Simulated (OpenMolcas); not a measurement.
# Pa³⁺ among point charges: CASSCF and CASPT2 levels and susceptibility

Aim: the splitting of the states of Pa³⁺ in the field of 6 point charges, its lowest levels with spin-orbit coupling and its magnetic susceptibility.

Method: state-averaged CASSCF and CASPT2, spin-orbit coupling by RASSI with atomic mean-field integrals. Code: OpenMolcas 26.06.

## 1. The atom as given

```
Species                           : Pa³⁺ (protactinium, Z = 91, 88 electrons)
Basis                             : ANO-RCC-VDZP [8s7p5d3f1g], 84 functions
Scalar Hamiltonian                : DKH2, point nucleus
Inactive shells                   : 1s 2s 2p 3s 3p 3d 4s 4p 4d 4f 5s 5p 5d 6s 6p
Active space                      : 2 electrons in 7 orbitals (5f)
Some configurations of this space : 5f²
Orbitals                          : optimised for the highest spin of each parity, averaged over all roots
```

The outer shells:

5f2
```
5f [↑ ][↑ ][  ][  ][  ][  ][  ]
```

The ion sits among 6 point charges of -1 e arranged as a trigonal antiprism (D3d), 2.4 Å from the ion, with a polar angle of 53.1° against the regular 54.74°.

The work runs as a chain of OpenMolcas steps in one folder; each step below is one input file. Labels, J, g values, rates, χT and fits are worked out afterwards by a script from the matrices that RASSI stores. The input lists half of the charges; inversion (Group=XYZ) makes the rest.

## 2. GATEWAY and SEWARD: basis and integrals

a.inp

```
&GATEWAY
Coord
1

Pa 0.0 0.0 0.0
Basis=ANO-RCC-VDZP
Group=XYZ
NoMove
AngMom=0.0 0.0 0.0
AMFI
XField
3 Angstrom 0
0.000000 1.919081 1.441225 -1.000000
1.661973 -0.959540 1.441225 -1.000000
1.661973 0.959540 -1.441225 -1.000000
&SEWARD
```

Run with:

```console
$ OMP_NUM_THREADS=1 MOLCAS_MEM=2252 MOLCAS_PROJECT=a pymolcas a.inp > a.log
```

Output:

```text
Basis set label: PA.ANO-RCC...8S7P5D3F1G.

      Electronic valence basis set:
      ------------------
      Associated Effective Charge  91.000000 au
      Associated Actual Charge     91.000000 au
      Nuclear Model: Point charge

      Shell  nPrim  nBasis  Cartesian Spherical Contaminant
         s      27       8        X
         p      24       7        X
         d      18       5                 X
         f      14       3                 X
         g       6       1                 X
                  Relativistic Douglas-Kroll-Hess integrals:
                    - DKH order of Hamiltonian: 2
                    - DKH order of Properties : 0
                  Atomic mean-field integrals
```

## 3. CASSCF: triplets of even parity, 21 roots

a.inp

```
&RASSCF
FileOrb=start.orb
Symmetry=1
Spin=3
nActEl=2 0 0
Inactive=21 22
Ras2=0 7
CIRoot=21 21 1
SDav=21
CIMx=300
Iter=120 100
PrWF=0.3
OrbListing=Nothing
MaxOrb=0
>>> COPY $Project.JobIph JOB001
```

start.orb holds the contracted functions of the basis, ordered by shell, or the orbitals of the step before.

Output, cut to the lines that bear on the results:

```text
[...]
      Number of active orbitals                  7
[...]
      Spin quantum number                      1.0
[...]
      Active orbitals                            0   7
[...]
      Number of CSFs                            21
      Number of root(s) required                21
[...]
      Convergence after 10 iterations
[...]
      Natural orbitals and occupation numbers for root  1
      sym 2:   0.464620   0.005957   0.529423   0.005957   0.529423  -0.000000   0.464620
      Natural orbitals and occupation numbers for root  2
      sym 2:   0.003932  -0.000000   0.505276   0.003932   0.490792   0.505276   0.490792
      Natural orbitals and occupation numbers for root  3
      sym 2:  -0.000000   0.343843   0.343843   0.655195   0.000962   0.000962   0.655195
::    RASSCF root number  1 Total energy: -27180.47180536
::    RASSCF root number  2 Total energy: -27180.47180536
::    RASSCF root number  3 Total energy: -27180.47162565
[...]
::    RASSCF root number 18 Total energy: -27180.44492153
::    RASSCF root number 19 Total energy: -27180.38294473
::    RASSCF root number 20 Total energy: -27180.38024757
::    RASSCF root number 21 Total energy: -27180.38024756
```

## 4. CASSCF: singlets of even parity, 28 roots

a.inp

```
&RASSCF
FileOrb=start.orb
Symmetry=1
Spin=1
nActEl=2 0 0
Inactive=21 22
Ras2=0 7
CIRoot=28 28 1
SDav=28
CIMx=300
Iter=120 100
PrWF=0.3
OrbListing=Nothing
MaxOrb=0
CIOnly
>>> COPY $Project.JobIph JOB002
```

Run with:

```console
$ OMP_NUM_THREADS=1 MOLCAS_MEM=2252 MOLCAS_PROJECT=a pymolcas a.inp > a.log
```

Output, cut to the lines that bear on the results:

```text
[...]
      Number of active orbitals                  7
[...]
      Spin quantum number                      0.0
[...]
      Active orbitals                            0   7
[...]
      Number of CSFs                            28
      Number of root(s) required                28
[...]
      Natural orbitals and occupation numbers for root  1
      sym 2:   1.403374   0.157514   0.013184   0.245830   0.013184   0.157514   0.009401
      Natural orbitals and occupation numbers for root  2
      sym 2:  -0.000000   0.065723   0.065723   0.868553   0.065724   0.065724   0.868553
      Natural orbitals and occupation numbers for root  3
      sym 2:   0.012724   0.075092   0.601329   0.000063   0.013006   0.872953   0.424832
::    RASSCF root number  1 Total energy: -27180.44953073
::    RASSCF root number  2 Total energy: -27180.44820944
::    RASSCF root number  3 Total energy: -27180.44779550
[...]
::    RASSCF root number 25 Total energy: -27180.38175933
::    RASSCF root number 26 Total energy: -27180.38070943
::    RASSCF root number 27 Total energy: -27180.38070942
::    RASSCF root number 28 Total energy: -27180.27127651
```

CIOnly: the orbitals of an earlier block are kept, and only the CI is solved.

## 5. State interaction with spin-orbit coupling

a.inp

```
&RASSI
NrOfJobIphs=2 21 28
1 2 3 4 5 6 7 8 9 10 11 12 13 14 15 16 17 18 19 20 21
1 2 3 4 5 6 7 8 9 10 11 12 13 14 15 16 17 18 19 20 21 22 23 24 25 26 27
28
IphNames
JOB001
JOB002
EJob
SpinOrbit
DIPRint=1.0
SOCoupling=1000.0
Subsets=2
Property=9
'ANGMOM' 1 'ANGMOM' 2 'ANGMOM' 3 'MLTPL  1' 1 'MLTPL  1' 2 'MLTPL  1' 3
'AMFI' 1 'AMFI' 2 'AMFI' 3
SOProperty=3
'ANGMOM' 1 'ANGMOM' 2 'ANGMOM' 3
```

Output:

```text
SPIN-FREE ENERGIES:
  (Shifted by EMIN (a.u.) =     -27180.4718053625)

 SF State       Relative EMIN(au)   Rel lowest level(eV)    D:o, cm**(-1)      L_eff

     1             0.0000000000        0.0000000000              0.0000         5.0
     2             0.0000000010        0.0000000266              0.0002         5.0
     3             0.0001797171        0.0048903510             39.4433         5.0
     4             0.0028101794        0.0764688775            616.7631         5.0
     5             0.0030029752        0.0817151170            659.0769         5.0
     6             0.0030029760        0.0817151386            659.0770         5.0
     7             0.0053440731        0.1454196361           1172.8885         4.8
     8             0.0053440731        0.1454196361           1172.8885         4.8
     9             0.0073154757        0.1990642347           1605.5613         4.8
    10             0.0074590951        0.2029723168           1637.0821         5.0
    11             0.0074591025        0.2029725191           1637.0838         5.0
    12             0.0220981726        0.6013219101           4849.9883         3.3
    13             0.0222661712        0.6058933854           4886.8597         3.3
    14             0.0222661712        0.6058933854           4886.8597         3.3
    22             0.0222746371        0.6061237536           4888.7178         4.1
    23             0.0235959249        0.6420778250           5178.7069         4.0
    15             0.0237908088        0.6473808878           5221.4790         3.0
    16             0.0237908116        0.6473809624           5221.4796         3.0
    24             0.0240098673        0.6533417716           5269.5568         4.0
    25             0.0240098707        0.6533418661           5269.5575         4.0
    17             0.0244461118        0.6652125897           5365.3014         3.0
    26             0.0245220868        0.6672799744           5381.9760         4.0
    27             0.0245220888        0.6672800291           5381.9764         4.0
    18             0.0268838323        0.7315463455           5900.3192         3.0
    28             0.0291173801        0.7923242765           6390.5263         4.0
    29             0.0291173827        0.7923243472           6390.5268         4.0
    30             0.0295170550        0.8031999850           6478.2448         4.0
    31             0.0654192642        1.7801488656          14357.8689         2.2
    32             0.0665852090        1.8118758404          14613.7642         2.2
    33             0.0665852130        1.8118759487          14613.7651         2.2
    34             0.0738711120        2.0101353611          16212.8351         2.6
    35             0.0738711128        2.0101353840          16212.8353         2.6
    36             0.0773830001        2.1056987056          16983.6054         6.0
    37             0.0774073416        2.1063610699          16988.9478         6.0
    38             0.0812129396        2.2099166671          17824.1800         6.0
    39             0.0812129463        2.2099168499          17824.1815         6.0
    40             0.0819370129        2.2296197051          17983.0957         6.0
    41             0.0819594278        2.2302296471          17988.0152         6.0
    42             0.0819594317        2.2302297530          17988.0161         6.0
    43             0.0868111984        2.3622530494          19052.8558         6.0
Eigenvalues of complex Hamiltonian:
   -----------------------------------
  (Shifted by EMIN (a.u.) =     -27180.4718053625)

 SO State       Relative EMIN(au)   Rel lowest level(eV)    D:o, cm**(-1)     J-value

     1            -0.0257936063        0.0000000000              0.0000         3.1
     2            -0.0240879782        0.0464125055            374.3421         2.9
     3            -0.0236200897        0.0591443979            477.0317         2.9
     4            -0.0236200853        0.0591445183            477.0327         2.9
     5            -0.0227102277        0.0839030049            676.7234         3.1
     6            -0.0227102242        0.0839030998            676.7241         3.1
     7            -0.0192489559        0.1780890105           1436.3847         3.3
     8            -0.0192489492        0.1780891925           1436.3862         3.3
     9            -0.0182676546        0.2047915781           1651.7555         3.8
    10            -0.0021450776        0.6435092474           5190.2521         3.4
    11            -0.0021450774        0.6435092534           5190.2522         3.4
    12            -0.0020687358        0.6455866151           5207.0072         3.7
    13            -0.0019351500        0.6492216682           5236.3259         3.1
    14            -0.0019351492        0.6492216909           5236.3261         3.1
    15            -0.0016182674        0.6578444852           5305.8736         4.2
    16            -0.0003617418        0.6920362886           5581.6491         3.5
    17            -0.0003617403        0.6920363278           5581.6494         3.5
    18             0.0020372474        0.7573161082           6108.1663         3.7
    19             0.0020372517        0.7573162257           6108.1673         3.7
    20             0.0032110478        0.7892568444           6365.7858         4.8
    21             0.0038815320        0.8075016509           6512.9400         2.6
    22             0.0044634244        0.8233357496           6640.6507         2.3
    23             0.0044634262        0.8233357977           6640.6511         2.3
    24             0.0054049993        0.8489573071           6847.3025         3.1
    25             0.0054050015        0.8489573664           6847.3029         3.1
    26             0.0136858162        1.0742898141           8664.7317         3.3
    27             0.0146681580        1.1010206952           8880.3308         2.9
    28             0.0152565934        1.1170328383           9009.4774         3.2
    29             0.0152565978        1.1170329582           9009.4784         3.2
    30             0.0163656112        1.1472107506           9252.8787         3.7
    31             0.0163656153        1.1472108619           9252.8796         3.7
    32             0.0165564872        1.1524047511           9294.7712         3.2
    33             0.0170192967        1.1649984406           9396.3461         4.1
    34             0.0170192987        1.1649984949           9396.3465         4.1
    35             0.0181534285        1.1958597373           9645.2593         3.6
    36             0.0188410752        1.2145715579           9796.1803         3.7
    37             0.0188410753        1.2145715611           9796.1803         3.7
    38             0.0193364700        1.2280519382           9904.9069         3.4
    39             0.0193364723        1.2280519986           9904.9074         3.4
    40             0.0197223774        1.2385530121           9989.6037         2.6
    41             0.0200329496        1.2470041130          10057.7665         4.9
Weights of the five most important spin-orbit-free states for each spin-orbit state.

 SO State  Total energy (au)           Spin-free states, spin, and weights
 -------------------------------------------------------------------------------------------------------
    1        -0.025794       1 1.0  0.3081    2 1.0  0.3081    3 1.0  0.2913   22 0.0  0.0820    8 1.0  0.0025
    2        -0.024088       2 1.0  0.2487    1 1.0  0.2487    4 1.0  0.2441   23 0.0  0.0825    5 1.0  0.0399
    3        -0.023620       1 1.0  0.2213    5 1.0  0.2117    6 1.0  0.1926    3 1.0  0.1493   24 0.0  0.0813
    4        -0.023620       2 1.0  0.2213    6 1.0  0.2117    5 1.0  0.1926    3 1.0  0.1493   25 0.0  0.0813
    5        -0.022710       4 1.0  0.2127    6 1.0  0.2007    8 1.0  0.1641    3 1.0  0.1264   26 0.0  0.0845
    6        -0.022710       4 1.0  0.2127    5 1.0  0.2007    7 1.0  0.1641    3 1.0  0.1264   27 0.0  0.0845
    7        -0.019249      10 1.0  0.2985    7 1.0  0.2361    8 1.0  0.2253    9 1.0  0.1135   28 0.0  0.0777
    8        -0.019249      11 1.0  0.2985    8 1.0  0.2361    7 1.0  0.2253    9 1.0  0.1135   29 0.0  0.0777
    9        -0.018268       9 1.0  0.3607   11 1.0  0.2527   10 1.0  0.2527   30 0.0  0.0812   12 1.0  0.0192
   10        -0.002145       1 1.0  0.4105    4 1.0  0.2098    5 1.0  0.0893    6 1.0  0.0812    3 1.0  0.0594
   11        -0.002145       2 1.0  0.4105    4 1.0  0.2098    6 1.0  0.0893    5 1.0  0.0812    3 1.0  0.0594
   12        -0.002069       3 1.0  0.2808    6 1.0  0.0991    5 1.0  0.0991    7 1.0  0.0949    8 1.0  0.0949
```

These steps took 17 s in all on 1 thread of Arm Neoverse N1, shared host.

Spin-free states, with their symmetry labels:

```
state  degeneracy  E (cm-1)  free-ion L (%)
   3E           2         0         H (100)
  3A2           1        39          H (98)
  3A1           1       617          H (98)
   3E           2       659          H (99)
   3E           2      1173          H (90)
  3A2           1      1606          H (90)
   3E           2      1637          H (98)
  3A2           1      4850          F (88)
   3E           2      4887          F (88)
  1A1           1      4889          G (97)
  1A2           1      5179          G (98)
   3E           2      5221          F (99)
   1E           2      5270          G (99)
  3A1           1      5365          F (98)
   1E           2      5382          G (99)
  3A2           1      5900          F (99)
   1E           2      6391          G (99)
  1A1           1      6478          G (99)
  1A1           1     14358          D (98)
   1E           2     14614          D (97)
   1E           2     16213          D (91)
  1A1           1     16984          I (98)
  1A2           1     16989          I (98)
   1E           2     17824          I (98)
```

With spin-orbit coupling:

| E (cm-1) | Degeneracy | Label | 2S+1 | J | abs mJ (%) | g |
| --- | --- | --- | --- | --- | --- | --- |
| 0.0 | 1 | A1 | 3 | 3.99 | 3 (81) |  |
| 374.3 | 1 | A2 | 3 | 4.00 | 3 (99) |  |
| 477.0 | 2 | E | 3 | 4.00 | 4 (47) | 0.00 0.00 2.95 |
| 676.7 | 2 | E | 3 | 3.97 | 2 (72) | 0.00 0.00 0.68 |
| 1436 | 2 | E | 3 | 3.97 | 1 (68) | 0.00 0.00 2.67 |
| 1652 | 1 | A1 | 3 | 3.98 | 0 (81) |  |
| 5190 | 2 | E | 3 | 4.84 | 4 (73) | 0.00 0.00 5.24 |
| 5207 | 1 | A1 | 3 | 4.52 | 3 (80) |  |
| 5236 | 2 | E | 3 | 4.71 | 2 (42) | 0.00 0.00 4.73 |
| 5306 | 1 | A2 | 3 | 4.97 | 3 (84) |  |
| 5582 | 2 | E | 3 | 4.06 | 1 (62) | 0.00 0.00 1.08 |
| 6108 | 2 | E | 3 | 4.77 | 2 (36) | 0.00 0.00 3.66 |
| 6366 | 1 | A2 | 3 | 4.92 | 0 (80) |  |
| 6513 | 1 | A1 | 3 | 2.88 | 0 (79) |  |
| 6641 | 2 | E | 3 | 2.89 | 2 (61) | 0.00 0.00 1.73 |
| 6847 | 2 | E | 3 | 3.61 | 1 (59) | 0.00 0.00 0.29 |
| 8665 | 1 | A1 | 3 | 4.35 | 3 (76) |  |
| 8880 | 1 | A2 | 3 | 4.31 | 3 (75) |  |
| 9009 | 2 | E | 3 | 4.37 | 4 (53) | 0.00 0.00 4.63 |
| 9253 | 2 | E | 3 | 4.45 | 2 (50) | 0.00 0.00 0.47 |
| 9295 | 1 | A1 | 3 | 4.47 | 3 (59) |  |
| 9396 | 2 | E | 3 | 4.86 | 1 (40) | 0.00 0.00 3.37 |
| 9645 | 1 | A2 | 3 | 4.71 | 3 (58) |  |
| 9796 | 2 | E | 3 | 5.30 | 5 (58) | 0.00 0.00 7.35 |

The table of states holds 24 of 33 computed; the rest, higher up, is left out. Principal g values are given for doublets only; a zero marks a field direction without first-order Zeeman splitting.

Powder χT (cm³ K/mol): 0.01 at 2 K, 0.03 at 5 K, 0.05 at 10 K, 0.10 at 20 K, 0.25 at 50 K, 0.50 at 100 K, 0.74 at 150 K, 0.94 at 200 K, 1.10 at 250 K, 1.21 at 300 K.

Orbitals of the lowest block (energies include the constant potential of the surroundings):

```
shell     space  energy (hartree)  mean occupation  ⟨r²⟩ (bohr²)
   1s  inactive        -4149.0131            2.000      0.000241
   2s  inactive         -779.6091            2.000       0.00396
   2p  inactive         -656.3090            6.000       0.00350
   3s  inactive         -198.8355            2.000        0.0258
   3p  inactive         -163.8283            6.000        0.0273
   3d  inactive         -130.2897           10.000        0.0230
   4s  inactive          -51.5647            2.000         0.120
   4p  inactive          -39.8690            6.000         0.138
   4d  inactive          -27.0341           10.000         0.152
   4f  inactive          -13.5790           14.000         0.153
   5s  inactive          -11.4666            2.000         0.528
   5p  inactive           -7.7538            6.000         0.661
   5d  inactive           -3.4162           10.000         0.938
   5f      RAS2                              2.000          2.68
   6s  inactive           -1.5226            2.000          2.62
   6p  inactive           -0.5136            6.000          3.74
```

[end of part 1 of 2]
